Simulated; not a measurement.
# Ti: substituted relatives

Aim: put other elements on the sites of Ti (Ti → Sc; Ti → Sn), relax each crystal within the symmetry of the start, and see how size, gap and stability follow.

Method: DFT r2SCAN, scalar-relativistic, plane waves, PAW.

1 further run of the same task is left out (set aside as unsound or not needed).

### Step 1. Starting point

It takes space group P6/mmm (No. 191, hexagonal). Conventional cell: a = 4.568 Å, b = 4.568 Å, c = 2.825 Å, α = 90.00°, β = 90.00°, γ = 120.00°. Ti (site symmetry 6/mmm) has 14 Ti at 2.82 to 2.99 Å as nearest neighbours. Ti (site symmetry -6m2) has 11 Ti at 2.64 to 2.99 Å as nearest neighbours.

Structure file:

```xyz
3
Lattice="4.5680 0.0000 0.0000 -2.2840 3.9560 0.0000 0.0000 0.0000 2.8246" Properties=species:S:1:pos:R:3 pbc="T T T"
Ti    0.0000    0.0000    0.0000
Ti    0.0000    2.6373    1.4123
Ti    2.2840    1.3187    1.4123
```

It goes back to an entry of the Materials Project, which need not be the stable form.

It is the result of an earlier relaxation at this level (volume 17.01 Å³/atom; gap on the mesh: none (metal)).

### Step 2. Swap Ti → Sc

The start of Sc: fractional positions of relaxed Ti, cell scaled by 1.043, a guess from tabulated radii.

### Step 3. A first look at the start (Sc)

input.yaml

```yaml
crystal:
  lattice:
    - [4.7645124357, 0.0, 0.0]
    - [-2.3822562178, 4.126188806, 0.0]
    - [0.0, 0.0, 2.946059831]
  atoms:
    - { symbol: Sc, position: [0.0, 0.0, 0.0] }
    - { symbol: Sc, position: [0.3333333333, 0.6666666667, 0.5] }
    - { symbol: Sc, position: [0.6666666667, 0.3333333333, 0.5] }
basis:
  ecutwfc: 500
kpoints:
  mp_grid: { grid: [6, 6, 6] }
hamiltonian:
  xc: r2scan
scf:
  occupations: { method: gaussian, width: 0.1 }
output:
  forces: true
  stress: true
  eigenvalues: true
```

Started as:

```bash
$ dft run input.yaml --threads 1 --pin off --max-ram 2560MiB --backend cpu --events-out ev --progress --plain --runs-dir out
```

The program printed, shortened:

```text
[...]
SCF converged after 8 iterations
Free energy (F): -6420.743957 eV
[...]
E sigma→0 (E₀):  -6420.729362 eV
Entropy (-TS):   -0.029189 eV (-9.730 meV/atom)
Fermi energy:    12.376219 eV
[...]
--- Forces (eV/Å), atoms counted from 1 ---
  atom   1  Sc    -0.00000000    -0.00000000     0.00000000
  atom   2  Sc    -0.00000000     0.00000000     0.00000000
  atom   3  Sc     0.00000000    -0.00000000     0.00000000
[...]
--- Stress (GPa, compression-positive) ---
       19.334077       0.000000       0.000000
       -0.000000      19.334077       0.000000
        0.000000       0.000000      20.462465
  P = ⅓ Tr σ = 19.7102 GPa (197.102 kbar)
--- Band table (eV; the first three rows and the last of 28) ---
  k-point 0: bands = ["-38.6209", "-38.3810", "-38.3304", "-16.5554", "-16.5554", "-16.2477", "-16.2477", "-16.0329", "-15.8439", "-15.7354", "-15.7354", "-15.7093", "6.5891", "11.2572", "12.3080", "12.3080", "12.4454", "12.4454", "13.3913", "14.5102", "15.0996"]
[...]
```

Run time: 3.8 s. Hardware: 1 thread of Oxide Virtual Turin-like (Zen 5), shared host; peak memory 0.52 GiB.

Read-out: pressure 19.7 GPa, largest force 0.00 eV/Å, gap on this mesh none (metal). Stress or forces are large, so a loose relaxation on a coarse mesh comes first.

### Step 4. Rough relaxation on the coarse mesh (Sc)

Edit input.yaml of step 3 so:

```diff
@@ -21 +21,6 @@
   eigenvalues: true
+relax:
+  adjacent_minimum: "off"
+  f_tol: 0.05
+  max_steps: 60
+  cell: { stress_tol: 0.5 }
```

Started as:

```bash
$ dft run input.yaml --threads 1 --pin off --max-ram 2560MiB --backend cpu --events-out ev --progress --plain --runs-dir out
```

The program printed:

```text
Warning: RAYON_NUM_THREADS=1 ignored (pool sized by the plan → 1); use --threads N
Engine: dft, x86_64-unknown-linux-gnu
Pseudopotentials: kind: paw
Pseudopotential: Sc, paw, valence charge 11, recommended cutoff 500 eV (meta_gga), Sc.paw
Functional definition: r2SCAN
  parameter k0 = 0.174
  parameter k1 = 0.065
  parameter a1 = 4.9479
  exchange = r2scan_x(k0 = k0, k1 = k1, a1 = a1)
  correlation = r2scan_c
Crystal: 3 atoms, lattice volume = 57.917 Å³
Basis set: ecut = 500 eV, 1457 PW (Γ), exchange–correlation on 144×144×96 points (64 copies of the dense FFT grid, shifted against one another)
Bands: 21, of which v1, the nominal top of the filled ones, is band 17 counted from 1 (16 counted from 0)
Symmetry: 24 space group operations
Space group: P6/mmm (ITA 191), of the structure as read, at distance tolerance 3.9e-5 Å
k-points: 28 of 216
Non-local potential: Sc, projectors of the file, l = 0: 3, l = 1: 2, l = 2: 3, l = 3: 1
PAW form: soft (Blöchl's): semilocal exchange-correlation on the pseudo side does not see the compensation charge
PAW frozen core: Sc, regenerated for the run's functional (the file was generated under x = pbe(κ = 0.804, μ = 0.2195149727645171), c = pbe(β = 0.06672455060314922))
PAW one-centre angular grid: Sc, 590 points (default); XC on 160 Gauss nodes
Initial density: superposition of atomic densities (neutral atoms: chi_scale 0, normalization atom), corrected by the library's trained network
Initial wavefunctions: pseudopotential atomic-orbital guess
Functional: x = r2scan, c = r2scan; τ floored in thin density (d = 2e-4 eV/Å³)
SCF iter   1: F=—  HF=-6420.613951 eV  |F-HF|=—  |Δ(HF+E_count)|=         —  Δρ=1.05e-2  dr2=5.56e-2  dr2_τ=2.69e-2  ethr=1.77e-3  ⟨swp⟩=4.0  Hψ=2154  notcnv=0
preconditioner: auto → none  [metal: Δε(μ)=0.023 eV  Ē_g=2.836 eV  σ=0.100 eV  W_gap=0.13  n_scr=8 (ndim 8)  ℏωp=14.6 eV  f_vac=0.000  D(μ)=5.85/eV (n_scr^D=70)  sad-step TF]
SCF iter   2: F=—  HF=-6420.743180 eV  |F-HF|=—  |Δ(HF+E_count)|=   1.29e-1  Δρ=5.12e-3  dr2=1.13e-2  dr2_τ=6.43e-4  ethr=1.69e-4  ⟨swp⟩=2.0  Hψ=1307  notcnv=0  defer=3
SCF iter   3: F=—  HF=-6420.744391 eV  |F-HF|=—  |Δ(HF+E_count)|=   1.21e-3  Δρ=1.98e-3  dr2=4.86e-3  dr2_τ=2.13e-4  ethr=3.43e-5  ⟨swp⟩=2.1  Hψ=1079  notcnv=0  defer=3
SCF iter   4: F=—  HF=-6420.744846 eV  |F-HF|=—  |Δ(HF+E_count)|=   4.55e-4  Δρ=2.11e-3  dr2=6.51e-3  dr2_τ=1.83e-4  ethr=1.47e-5  ⟨swp⟩=2.0  Hψ=811  notcnv=0  defer=3
SCF iter   5: F=—  HF=-6420.743944 eV  |F-HF|=—  |Δ(HF+E_count)|=   9.02e-4  Δρ=4.03e-4  dr2=1.47e-4  dr2_τ=2.18e-6  ethr=1.47e-5  ⟨swp⟩=2.0  Hψ=704  notcnv=0  defer=3
SCF iter   6: F=—  HF=-6420.743959 eV  |F-HF|=—  |Δ(HF+E_count)|=   1.44e-5  Δρ=6.01e-5  dr2=3.21e-6  dr2_τ=1.04e-7  ethr=4.45e-7  ⟨swp⟩=2.0  Hψ=693  notcnv=0  defer=3
SCF iter   7: F=—  HF=-6420.743957 eV  |F-HF|=—  |Δ(HF+E_count)|=   1.52e-6  Δρ=1.20e-5  dr2=9.97e-8  dr2_τ=4.82e-9  ethr=3.03e-10  ⟨swp⟩=3.9  Hψ=2373  notcnv=0
SCF iter   8: F=-6420.743957 eV  HF=-6420.743957 eV  |F-HF|=2.48e-9  |Δ(HF+E_count)|=  5.64e-11  Δρ=2.90e-6  dr2=2.15e-9  dr2_τ=1.64e-10  ethr=3.02e-10  ⟨swp⟩=2.0  Hψ=1855  notcnv=0
SCF 1 converged in 8 iterations: F = -6420.743957 eV  dr2 = 2.15e-9
relax step   1: F+E_penalty+E_count = -6420.74395705 eV  Δ(F+E_penalty+E_count) = +0.000e0 eV  max|allowed force component| = 6.168e-17 eV/Å  Δτ_max = 0.0000 Å  P = +19.710 GPa  Ω = 57.917 Å³  (8 SCF iters, dr2 threshold 1.00e-7 eV, accepted)
Crystal: 3 atoms, lattice volume = 66.053 Å³
Basis set: ecut = 500 eV, 1697 PW (Γ), exchange–correlation on 144×144×96 points (64 copies of the dense FFT grid, shifted against one another)
Initial density: handed on by an earlier stage of this run
Initial wavefunctions: those handed on with the density
iter 1 solved again at ethr=1.34e-5 eV; its pass at ethr=3.10e-3 eV (dr2=4.43e-3 eV) is discarded
SCF iter   1: F=—  HF=-6420.851512 eV  |F-HF|=—  |Δ(HF+E_count)|=         —  Δρ=3.01e-3  dr2=4.50e-3  dr2_τ=3.61e-1  ethr=1.34e-5  ⟨swp⟩=1.0  Hψ=3468  notcnv=0
preconditioner: auto → none  [metal: Δε(μ)=0.081 eV  Ē_g=2.600 eV  σ=0.100 eV  W_gap=0.41  n_scr=8 (ndim 8)  ℏωp=13.7 eV  f_vac=0.000  D(μ)=4.47/eV (n_scr^D=44)]
SCF iter   2: F=—  HF=-6421.410520 eV  |F-HF|=—  |Δ(HF+E_count)|=   5.59e-1  Δρ=2.75e-3  dr2=7.78e-3  dr2_τ=3.01e-4  ethr=1.34e-5  ⟨swp⟩=2.1  Hψ=1180  notcnv=0
SCF iter   3: F=—  HF=-6421.410172 eV  |F-HF|=—  |Δ(HF+E_count)|=   3.48e-4  Δρ=1.68e-3  dr2=3.06e-3  dr2_τ=1.05e-4  ethr=1.34e-5  ⟨swp⟩=2.0  Hψ=830  notcnv=0
SCF iter   4: F=—  HF=-6421.410657 eV  |F-HF|=—  |Δ(HF+E_count)|=   4.85e-4  Δρ=7.85e-4  dr2=5.06e-4  dr2_τ=6.41e-5  ethr=9.27e-6  ⟨swp⟩=2.9  Hψ=1048  notcnv=0
SCF iter   5: F=—  HF=-6421.410752 eV  |F-HF|=—  |Δ(HF+E_count)|=   9.48e-5  Δρ=4.11e-4  dr2=1.01e-4  dr2_τ=3.32e-6  ethr=1.53e-6  ⟨swp⟩=1.9  Hψ=688  notcnv=0
SCF iter   6: F=—  HF=-6421.410779 eV  |F-HF|=—  |Δ(HF+E_count)|=   2.73e-5  Δρ=1.83e-4  dr2=1.49e-5  dr2_τ=1.37e-6  ethr=3.08e-7  ⟨swp⟩=2.0  Hψ=698  notcnv=0
SCF iter   7: F=—  HF=-6421.410778 eV  |F-HF|=—  |Δ(HF+E_count)|=   1.46e-6  Δρ=6.76e-5  dr2=1.77e-6  dr2_τ=2.25e-7  ethr=4.50e-8  ⟨swp⟩=2.4  Hψ=888  notcnv=0
SCF iter   8: F=-6421.410778 eV  HF=-6421.410778 eV  |F-HF|=2.83e-8  |Δ(HF+E_count)|=   7.40e-8  Δρ=1.64e-5  dr2=9.92e-8  dr2_τ=1.49e-8  ethr=9.09e-10  ⟨swp⟩=2.3  Hψ=2341  notcnv=0
SCF 2 converged in 8 iterations: F = -6421.410778 eV  dr2 = 9.92e-8
relax step   2: F+E_penalty+E_count = -6421.41077787 eV  Δ(F+E_penalty+E_count) = -6.668e-1 eV  max|allowed force component| = 6.476e-17 eV/Å  Δτ_max = 0.0000 Å  P = +7.536 GPa  Ω = 66.053 Å³  energy of the carried Pulay correction = -5.254e-3 eV  (8 SCF iters, dr2 threshold 3.00e-7 eV, accepted)
Crystal: 3 atoms, lattice volume = 72.364 Å³
Basis set: ecut = 500 eV, 1799 PW (Γ), exchange–correlation on 144×144×96 points (64 copies of the dense FFT grid, shifted against one another)
iter 1 solved again at ethr=4.79e-6 eV; its pass at ethr=3.10e-3 eV (dr2=1.58e-3 eV) is discarded
SCF iter   1: F=—  HF=-6421.288605 eV  |F-HF|=—  |Δ(HF+E_count)|=         —  Δρ=1.98e-3  dr2=1.62e-3  dr2_τ=1.67e-1  ethr=4.79e-6  ⟨swp⟩=2.0  Hψ=3845  notcnv=0
preconditioner: auto → none  [metal: Δε(μ)=0.058 eV  Ē_g=2.497 eV  σ=0.100 eV  W_gap=0.32  n_scr=8 (ndim 8)  ℏωp=13.1 eV  f_vac=0.000  D(μ)=4.81/eV (n_scr^D=56)]
SCF iter   2: F=—  HF=-6421.572508 eV  |F-HF|=—  |Δ(HF+E_count)|=   2.84e-1  Δρ=1.33e-3  dr2=9.00e-4  dr2_τ=6.79e-5  ethr=4.79e-6  ⟨swp⟩=2.1  Hψ=1178  notcnv=0
SCF iter   3: F=—  HF=-6421.572809 eV  |F-HF|=—  |Δ(HF+E_count)|=   3.01e-4  Δρ=5.91e-4  dr2=1.70e-4  dr2_τ=1.60e-5  ethr=2.73e-6  ⟨swp⟩=2.9  Hψ=1065  notcnv=0
SCF iter   4: F=—  HF=-6421.573043 eV  |F-HF|=—  |Δ(HF+E_count)|=   2.34e-4  Δρ=1.87e-4  dr2=5.16e-5  dr2_τ=1.37e-6  ethr=5.15e-7  ⟨swp⟩=2.7  Hψ=1014  notcnv=0
SCF iter   5: F=—  HF=-6421.573059 eV  |F-HF|=—  |Δ(HF+E_count)|=   1.60e-5  Δρ=2.84e-4  dr2=1.51e-4  dr2_τ=3.63e-6  ethr=1.56e-7  ⟨swp⟩=3.0  Hψ=1064  notcnv=0  recentre
SCF iter   6: F=—  HF=-6421.573039 eV  |F-HF|=—  |Δ(HF+E_count)|=   2.05e-5  Δρ=9.31e-5  dr2=9.20e-6  dr2_τ=2.52e-7  ethr=1.56e-7  ⟨swp⟩=2.0  Hψ=736  notcnv=0
SCF iter   7: F=—  HF=-6421.573038 eV  |F-HF|=—  |Δ(HF+E_count)|=   1.01e-6  Δρ=3.16e-5  dr2=6.52e-7  dr2_τ=4.54e-8  ethr=2.79e-8  ⟨swp⟩=1.9  Hψ=676  notcnv=0
SCF iter   8: F=-6421.573038 eV  HF=-6421.573038 eV  |F-HF|=4.05e-9  |Δ(HF+E_count)|=   2.10e-8  Δρ=8.40e-6  dr2=2.87e-8  dr2_τ=4.22e-9  ethr=9.09e-10  ⟨swp⟩=4.4  Hψ=2133  notcnv=0
SCF 3 converged in 8 iterations: F = -6421.573038 eV  dr2 = 2.87e-8
relax step   3: F+E_penalty+E_count = -6421.57303764 eV  Δ(F+E_penalty+E_count) = -1.623e-1 eV  max|allowed force component| = 2.467e-17 eV/Å  Δτ_max = 0.0000 Å  P = +1.198 GPa  Ω = 72.364 Å³  energy of the carried Pulay correction = -8.887e-3 eV  (8 SCF iters, dr2 threshold 3.00e-7 eV, accepted)
Crystal: 3 atoms, lattice volume = 73.699 Å³
Basis set: ecut = 500 eV, 1835 PW (Γ), exchange–correlation on 144×144×96 points (64 copies of the dense FFT grid, shifted against one another)
iter 1 solved again at ethr=4.91e-7 eV; its pass at ethr=3.10e-3 eV (dr2=1.62e-4 eV) is discarded
SCF iter   1: F=—  HF=-6421.564948 eV  |F-HF|=—  |Δ(HF+E_count)|=         —  Δρ=4.85e-4  dr2=1.63e-4  dr2_τ=6.56e-3  ethr=4.91e-7  ⟨swp⟩=2.0  Hψ=3687  notcnv=0
preconditioner: auto → none  [metal: Δε(μ)=0.033 eV  Ē_g=2.482 eV  σ=0.100 eV  W_gap=0.18  n_scr=8 (ndim 8)  ℏωp=13.0 eV  f_vac=0.000  D(μ)=5.02/eV (n_scr^D=56)]
SCF iter   2: F=—  HF=-6421.578428 eV  |F-HF|=—  |Δ(HF+E_count)|=   1.35e-2  Δρ=3.33e-4  dr2=1.45e-4  dr2_τ=5.86e-6  ethr=4.91e-7  ⟨swp⟩=2.0  Hψ=1073  notcnv=0
SCF iter   3: F=—  HF=-6421.578440 eV  |F-HF|=—  |Δ(HF+E_count)|=   1.19e-5  Δρ=2.89e-4  dr2=1.40e-4  dr2_τ=4.10e-6  ethr=4.38e-7  ⟨swp⟩=2.0  Hψ=733  notcnv=0
SCF iter   4: F=—  HF=-6421.578428 eV  |F-HF|=—  |Δ(HF+E_count)|=   1.15e-5  Δρ=1.21e-4  dr2=1.30e-5  dr2_τ=4.55e-7  ethr=4.23e-7  ⟨swp⟩=1.9  Hψ=673  notcnv=0
SCF iter   5: F=—  HF=-6421.578433 eV  |F-HF|=—  |Δ(HF+E_count)|=   4.72e-6  Δρ=3.62e-5  dr2=1.32e-6  dr2_τ=3.01e-8  ethr=3.95e-8  ⟨swp⟩=1.9  Hψ=669  notcnv=0
SCF iter   6: F=-6421.578433 eV  HF=-6421.578433 eV  |F-HF|=2.37e-8  |Δ(HF+E_count)|=   4.34e-7  Δρ=8.40e-6  dr2=6.60e-8  dr2_τ=1.70e-9  ethr=9.09e-10  ⟨swp⟩=2.5  Hψ=1922  notcnv=0
SCF 4 converged in 6 iterations: F = -6421.578433 eV  dr2 = 6.60e-8
relax step   4: F+E_penalty+E_count = -6421.57843331 eV  Δ(F+E_penalty+E_count) = -5.396e-3 eV  max|allowed force component| = 7.710e-17 eV/Å  Δτ_max = 0.0000 Å  P = +0.170 GPa  Ω = 73.699 Å³  energy of the carried Pulay correction = -9.607e-3 eV  (6 SCF iters, dr2 threshold 3.00e-7 eV, accepted)
Basis set: ecut = 500 eV, 1835 PW (Γ), exchange–correlation on 160×160×96 points (64 copies of the dense FFT grid, shifted against one another)
Initial wavefunctions: pseudopotential atomic-orbital guess (no wavefunctions were taken with the density)
iter 1 solved again at ethr=1.36e-7 eV; its pass at ethr=3.10e-3 eV (dr2=4.48e-5 eV) is discarded
SCF iter   1: F=—  HF=-6421.591273 eV  |F-HF|=—  |Δ(HF+E_count)|=         —  Δρ=7.86e-4  dr2=5.41e-5  dr2_τ=4.51e-4  ethr=1.36e-7  ⟨swp⟩=2.9  Hψ=3537  notcnv=0
preconditioner: auto → none  [metal: Δε(μ)=0.040 eV  Ē_g=2.482 eV  σ=0.100 eV  W_gap=0.22  n_scr=8 (ndim 8)  ℏωp=13.0 eV  f_vac=0.000  D(μ)=4.97/eV (n_scr^D=56)]
SCF iter   2: F=—  HF=-6421.591353 eV  |F-HF|=—  |Δ(HF+E_count)|=   7.99e-5  Δρ=3.93e-4  dr2=1.41e-5  dr2_τ=1.79e-5  ethr=1.36e-7  ⟨swp⟩=2.9  Hψ=1062  notcnv=0
SCF iter   3: F=—  HF=-6421.591376 eV  |F-HF|=—  |Δ(HF+E_count)|=   2.38e-5  Δρ=1.16e-4  dr2=2.50e-5  dr2_τ=6.18e-7  ethr=4.28e-8  ⟨swp⟩=3.0  Hψ=1049  notcnv=0
SCF iter   4: F=—  HF=-6421.591373 eV  |F-HF|=—  |Δ(HF+E_count)|=   3.75e-6  Δρ=4.44e-5  dr2=3.15e-6  dr2_τ=1.55e-7  ethr=4.28e-8  ⟨swp⟩=2.0  Hψ=733  notcnv=0
SCF iter   5: F=—  HF=-6421.591375 eV  |F-HF|=—  |Δ(HF+E_count)|=   2.71e-6  Δρ=1.12e-5  dr2=7.36e-8  dr2_τ=1.55e-8  ethr=9.54e-9  ⟨swp⟩=1.9  Hψ=685  notcnv=0
SCF iter   6: F=—  HF=-6421.591375 eV  |F-HF|=—  |Δ(HF+E_count)|=   1.98e-8  Δρ=2.02e-6  dr2=8.99e-9  dr2_τ=5.93e-10  ethr=2.23e-10  ⟨swp⟩=2.5  Hψ=896  notcnv=0
SCF iter   7: F=-6421.591375 eV  HF=-6421.591375 eV  |F-HF|=1.66e-10  |Δ(HF+E_count)|=  9.73e-10  Δρ=6.28e-7  dr2=8.14e-10  dr2_τ=6.35e-11  ethr=9.09e-12  ⟨swp⟩=3.7  Hψ=1679  notcnv=0
SCF 5 converged in 7 iterations: F = -6421.591375 eV  dr2 = 8.14e-10
relax step   5: F+E_penalty+E_count = -6421.59137544 eV  Δ(F+E_penalty+E_count) = -1.294e-2 eV  max|allowed force component| = 6.476e-17 eV/Å  Δτ_max = 0.0000 Å  P = +0.218 GPa  Ω = 73.699 Å³  stress off target by 3.00e-1 GPa  SCF on the basis re-selected at this cell (its energy is not comparable with the rows above)  (7 SCF iters)
basis re-selected at this cell: Δ(F+E_penalty+E_count) = -1.294e-2 eV, ΔP = +0.048 GPa vs the last step (what re-selecting the basis moved, of the pressure what is left beyond the Pulay correction that the steps carried, after the strain that the cell walked since its last selection, with what the two solves' SCF thresholds leave and, on support functions, any second-order correction that the steps lacked; it is no measure of the basis error at this ecutwfc). The dense FFT grid was sized anew with the basis: this SCF ran on 40×40×24 points, the steps before it on 36×36×24, so part of this shift can come from that change (see relax.cell in the input reference). This SCF's stress stands 3.00e-1 GPa from its target on what of the cell is left free (relax.cell.stress_tol is 5.00e-1 GPa) and its largest allowed force component is 6.48e-17 eV/Å (relax.f_tol is 5.00e-2 eV/Å): within both
SCF converged after 7 iterations
Free energy (F): -6421.591375 eV
Harris-Foulkes:  -6421.591375 eV  (|F-HF|=1.66e-10)
Internal energy: -6421.566505 eV  (E = F + TS)
E sigma→0 (E₀):  -6421.578940 eV
Entropy (-TS):   -0.024870 eV (-8.290 meV/atom)
Fermi energy:    9.296818 eV
--- Per-component energies (eV) ---
  E_band       = -539.611253
  E_kinetic    = 780.434684
  E_local      = -2522.151480  (includes V_loc(G=0)·N_el)
  E_nonlocal   = 245.882402
  E_hartree    = 858.109764
  E_xc         = -299.765103
  E_vxc        = -423.607189  (∫ρ·V_xc dr)
  E_paw        = -2891.951168  (= ΣΔE_a)
  E_vpaw       = -364.284337  (= ΣTr[D̂ρ^β])
  E_aug_tail   = 0.000015  (compensation charges beyond the density's cutoff)
  E_vtau       = 27.895387  (kinetic-family band-sum trace: ∫τ·v_τ [+ j·A + Jᵃ·Aᵃ] dr)
  E_ewald      = -2591.410143
  E_core_change = -0.715476  (= ΣΔE_core)
  E_smearing   = -0.024870  (= −TS)
  E_closure    = -0.000000  (closes the sum)
  Σ components = -6421.591375   (vs F -6421.591375, Δ=0.00e0)
--- Forces (eV/Å), atoms counted from 1 ---
  atom   1  Sc     0.00000000     0.00000000     0.00000000
  atom   2  Sc    -0.00000000     0.00000000     0.00000000
  atom   3  Sc     0.00000000    -0.00000000    -0.00000000
  max |Σ_I F_I| component: 1.39e-17 eV/Å
--- Stress (GPa, compression-positive) ---
        0.299857       0.000000       0.000000
        0.000000       0.299857       0.000000
        0.000000       0.000000       0.054374
  P = ⅓ Tr σ = 0.2180 GPa (2.180 kbar)
--- Band table (eV; the first three rows and the last of 28) ---
  k-point 0: bands = ["-42.2974", "-42.1980", "-42.1838", "-20.0678", "-20.0678", "-19.9032", "-19.9032", "-19.8245", "-19.7346", "-19.6675", "-19.6675", "-19.6385", "3.8536", "8.5948", "9.1544", "9.1544", "9.2580", "9.2580", "10.1472", "11.1553", "11.5614"]
  k-point 1: bands = ["-42.2896", "-42.1926", "-42.1799", "-20.0599", "-20.0599", "-19.8837", "-19.8837", "-19.8834", "-19.7896", "-19.7024", "-19.6749", "-19.6749", "4.3447", "8.8407", "9.0393", "9.0393", "9.0552", "9.0552", "10.7904", "11.3083", "11.3083"]
  k-point 2: bands = ["-42.2738", "-42.1817", "-42.1723", "-20.0439", "-20.0439", "-19.9994", "-19.8982", "-19.8373", "-19.8373", "-19.8280", "-19.6974", "-19.6974", "5.6802", "8.6138", "8.6138", "8.8038", "8.8586", "8.8586", "11.2348", "11.2348", "11.2578"]
  k-point 27: bands = ["-42.2211", "-42.2211", "-42.1685", "-20.1298", "-20.0301", "-20.0301", "-19.8783", "-19.8783", "-19.8391", "-19.7793", "-19.7793", "-19.6724", "7.6874", "8.6481", "8.6481", "8.6842", "8.6842", "8.9541", "10.7948", "10.7948", "11.0233"]
--- Relaxed structure (4 steps of the walk, 4 accepted, 1 SCFs on fresh bases) ---
  F+E_penalty+E_count = -6421.59137544 eV   max|allowed force component| = 6.476e-17 eV/Å   (the final SCF, on the basis selected at the relaxed cell)
  cell:  # Å, volume = 73.6990 Å³
    - [5.1370644535931405, -3.112473474676616e-11, 0.0]
    - [-2.5685322267696153, 4.448828317705248, 0.0]
    - [0.0, 0.0, 3.2247881235236755]
  atoms:
    - { symbol: Sc, position: [2.27404314507914e-34, 1.277100629149037e-34, 0.0] }
    - { symbol: Sc, position: [0.33333333333333326, 0.6666666666666666, 0.5] }
    - { symbol: Sc, position: [0.6666666666666666, 0.33333333333333326, 0.5] }
```

Wall time 23 s (1 thread of Oxide Virtual Turin-like (Zen 5), shared host); peak memory 0.57 GiB.

The steps of the relaxation:

| step | energy from step 1 (eV/cell) | largest force component (eV/Å) | pressure (GPa) | volume (Å³) |
| --- | --- | --- | --- | --- |
| 1 | 0.0000 | 0.0000 | 19.71 | 57.92 |
| 2 | -0.6668 | 0.0000 | 7.54 | 66.05 |
| 3 | -0.8291 | 0.0000 | 1.20 | 72.36 |
| 4 | -0.8345 | 0.0000 | 0.17 | 73.70 |
| 5 | -0.8474 | 0.0000 | 0.22 | 73.70 |

Step 1 is the start. Step 5 repeats the geometry before it on a plane-wave basis chosen anew for that cell, so its energy need not be comparable with the rows above.

|  | before | after | change |
| --- | --- | --- | --- |
| a (Å) | 4.765 | 5.137 | +7.8 % |
| b (Å) | 4.765 | 5.137 | +7.8 % |
| c (Å) | 2.946 | 3.225 | +9.5 % |
| volume (Å³/atom) | 19.31 | 24.57 | +27.2 % |
| shortest distance (Å) | 2.751 | 2.966 | +7.8 % |
| space group (0.01 Å) | P6/mmm | P6/mmm | same |

Forces and stress were held to the start's 24 operations: a distortion of lower symmetry was not tested.

[end of part 1 of 3]
